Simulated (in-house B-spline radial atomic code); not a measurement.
# Lr¹⁰¹⁺: other nuclei and constants

Thought experiments on Lr¹⁰¹⁺: change the nuclear charge and the speed of light, one thing at a time, and follow the levels.

Program: in-house B-spline radial atomic code version 1. Level of theory: Dirac-Hartree-Fock, average of configuration, Fermi nucleus, basis-set limit. These are calculated values, not measurements, unless marked.

## (1) The atom as given

```
element       : lawrencium (Z = 103)
charge        : +101
electrons     : 2
configuration : 1s2
Hamiltonian   : Dirac-Coulomb
nucleus       : Fermi, rms radius 5.947 fm
```

Input settings:

```ini
Z = 103
electrons = 2.0
configuration = 1s2
hamiltonian = dirac
method = hf
spin_polarised = False
nucleus = fermi
rms_radius = 5.946506266393366
mass_number = 266
atomic_mass = 266.119874
speed_of_light = 137.035999084
```

This reference run was done before. Its total energy is -12653.552739 hartree (electron-nucleus part -31513.1181, recoil term 0.02608405), and its levels are (the highest eight at most):

```
orbital  occupation  energy (eV)  <r> (bohr)
  1s1/2           2    -170999.6     0.01137
```

## (2) Speed of light × 1.02

The settings differ from step 1 so:

```diff
@@ -10,2 +10,2 @@
 atomic_mass = 266.119874
-speed_of_light = 137.035999084
+speed_of_light = 139.77671906568
```

The program writes no log. Results of the run, from its result record (rounded, main fields):

```text
status: converged
scf [iteration, energy, orbital gradient]:
  - [1, -12534.5794224, 4.44]
  - [2, -12535.8325188, 0.0109]
  - [3, -12535.832521, 0.00545]
  - [4, -12535.8325215, 0.00273]
  - [5, -12535.8325217, 4.15e-06]
  - [6, -12535.8325217, 7.24e-09]
energy [hartree]: {"total": -12535.8325217, "kinetic": 18202.2999712, "nuclear": -30822.133483, "coulomb": 168.001980296, "exact_exchange": -84.0009901478}
orbitals [hartree, bohr; first row names the columns]:
  - ["name", "occ", "eps", "<r>"]
  - ["1s1/2", 2.0, -6225.9157658, 0.011524]
sum_r [bohr^k]: {"-1": 299.511, "1": 0.02304797, "2": 0.0003781199}
energy_minus_base [hartree]: 117.720217
```

Run time: 0.03 s. Hardware: 1 thread, shared host.

energy_minus_base is the energy less that of the reference run.

## (3) Speed of light × 0.98

The settings differ from step 2 so:

```diff
@@ -10,2 +10,2 @@
 atomic_mass = 266.119874
-speed_of_light = 139.77671906568
+speed_of_light = 134.29527910232
```

Result record:

```text
status: converged
scf [iteration, energy, orbital gradient]:
  - [1, -12782.2241606, 4.5]
  - [2, -12783.6092518, 0.0111]
  - [3, -12783.6092537, 0.00554]
  - [4, -12783.6092542, 0.00277]
  - [5, -12783.6092543, 2.94e-06]
  - [6, -12783.6092543, 5.8e-09]
energy [hartree]: {"total": -12783.6092543, "kinetic": 19422.9946759, "nuclear": -32293.3930367, "coulomb": 173.578213032, "exact_exchange": -86.7891065161}
orbitals [hartree, bohr; first row names the columns]:
  - ["name", "occ", "eps", "<r>"]
  - ["1s1/2", 2.0, -6348.4100739, 0.011207]
sum_r [bohr^k]: {"-1": 313.8721, "1": 0.02241362, "2": 0.0003605929}
energy_minus_base [hartree]: -130.056515
```

It took 0.03 s on 1 thread, shared host.

## (4) Speed of light × 1.5

The settings differ from step 3 so:

```diff
@@ -10,2 +10,2 @@
 atomic_mass = 266.119874
-speed_of_light = 134.29527910232
+speed_of_light = 205.553998626
```

Result record:

```text
status: converged
scf [iteration, energy, orbital gradient]:
  - [1, -11295.6399407, 4.05]
  - [2, -11296.3364725, 0.00974]
  - [3, -11296.3364743, 0.00488]
  - [4, -11296.3364748, 0.00245]
  - [5, -11296.3364749, 7.56e-06]
  - [6, -11296.3364749, 7.07e-09]
energy [hartree]: {"total": -11296.3364749, "kinetic": 13017.8940111, "nuclear": -24385.3840138, "coulomb": 142.307055595, "exact_exchange": -71.1535277974}
orbitals [hartree, bohr; first row names the columns]:
  - ["name", "occ", "eps", "<r>"]
  - ["1s1/2", 2.0, -5612.5914736, 0.013321]
sum_r [bohr^k]: {"-1": 236.8095, "1": 0.0266412, "2": 0.0004849375}
energy_minus_base [hartree]: 1357.21626
```

It took 0.03 s on 1 thread, shared host.

## (5) Speed of light × 100

The settings differ from step 4 so:

```diff
@@ -10,2 +10,2 @@
 atomic_mass = 266.119874
-speed_of_light = 205.553998626
+speed_of_light = 13703.5999084
```

Result record:

```text
status: converged
scf [iteration, energy, orbital gradient]:
  - [1, -10542.5845635, 3.3]
  - [2, -10543.0377825, 0.00821]
  - [3, -10543.0377836, 0.00412]
  - [4, -10543.0377839, 0.00207]
  - [5, -10543.037784, 7.75e-06]
energy [hartree]: {"total": -10543.037784, "kinetic": 10539.6770773, "nuclear": -21146.8571615, "coulomb": 128.284600569, "exact_exchange": -64.1423002843}
orbitals [hartree, bohr; first row names the columns]:
  - ["name", "occ", "eps", "<r>"]
  - ["1s1/2", 2.0, -5239.4477418, 0.014619]
sum_r [bohr^k]: {"-1": 205.3271, "1": 0.02923724, "2": 0.0005701243}
energy_minus_base [hartree]: 2110.51496
```

It took 0.03 s on 1 thread, shared host.

## (6) Nuclear charge +0.1

The settings differ from step 5 so:

```diff
@@ -1,2 +1,2 @@
-Z = 103
+Z = 103.1
 electrons = 2.0
@@ -10,2 +10,2 @@
 atomic_mass = 266.119874
-speed_of_light = 13703.5999084
+speed_of_light = 137.035999084
```

Result record:

```text
status: converged
scf [iteration, energy, orbital gradient]:
  - [1, -12682.8614125, 4.47]
  - [2, -12684.1799653, 0.0109]
  - [3, -12684.1799673, 0.00546]
  - [4, -12684.1799679, 0.00273]
  - [5, -12684.179968, 3.56e-06]
  - [6, -12684.179968, 6.86e-09]
energy [hartree]: {"total": -12684.179968, "kinetic": 18840.0203558, "nuclear": -31609.6665318, "coulomb": 170.932415926, "exact_exchange": -85.4662079632}
orbitals [hartree, bohr; first row names the columns]:
  - ["name", "occ", "eps", "<r>"]
  - ["1s1/2", 2.0, -6299.35688, 0.011353]
sum_r [bohr^k]: {"-1": 306.8966, "1": 0.02270604, "2": 0.0003685152}
energy_minus_base [hartree]: -30.627229
```

Wall time 0.03 s (1 thread, shared host).

## (7) Nuclear charge +0.5

The settings differ from step 6 so:

```diff
@@ -1,2 +1,2 @@
-Z = 103.1
+Z = 103.5
 electrons = 2.0
```

Result record:

```text
status: converged
scf [iteration, energy, orbital gradient]:
  - [1, -12805.9989884, 4.49]
  - [2, -12807.3315385, 0.011]
  - [3, -12807.3315405, 0.00549]
  - [4, -12807.331541, 0.00275]
  - [5, -12807.3315412, 3.43e-06]
  - [6, -12807.3315412, 6.75e-09]
energy [hartree]: {"total": -12807.3315412, "kinetic": 19105.7809792, "nuclear": -31999.183591, "coulomb": 172.142141242, "exact_exchange": -86.0710706208}
orbitals [hartree, bohr; first row names the columns]:
  - ["name", "occ", "eps", "<r>"]
  - ["1s1/2", 2.0, -6360.6302353, 0.011278]
sum_r [bohr^k]: {"-1": 309.4855, "1": 0.02255683, "2": 0.000363982}
energy_minus_base [hartree]: -153.778802
```

It took 0.03 s on 1 thread, shared host.

## (8) Results

All values are changes from the reference run; energy changes under 3e-04 eV count as noise.

| change | Δ total energy (eV) | Δ 1s1/2 level (eV) |
| --- | --- | --- |
| speed of light × 1.02 | +3203 | +1584 |
| speed of light × 0.98 | -3539 | -1749 |
| speed of light × 1.5 | +3.693e+04 | +1.827e+04 |
| speed of light × 100 | +5.743e+04 | +2.843e+04 |
| nuclear charge +0.1 | -833.4 | -414.7 |
| nuclear charge +0.5 | -4185 | -2082 |

What this shows: The largest shift, +5.743e+04 eV, belongs to the run "speed of light × 100". With the speed of light a hundred times larger relativity all but vanishes, so that run measures the relativistic lowering of the energy: 57430 eV. Adding 0.1 to the nuclear charge changes the energy by -30.627 hartree; 0.1 times the Hellmann-Feynman slope (electron-nucleus energy over Z) gives -30.595 hartree to first order.
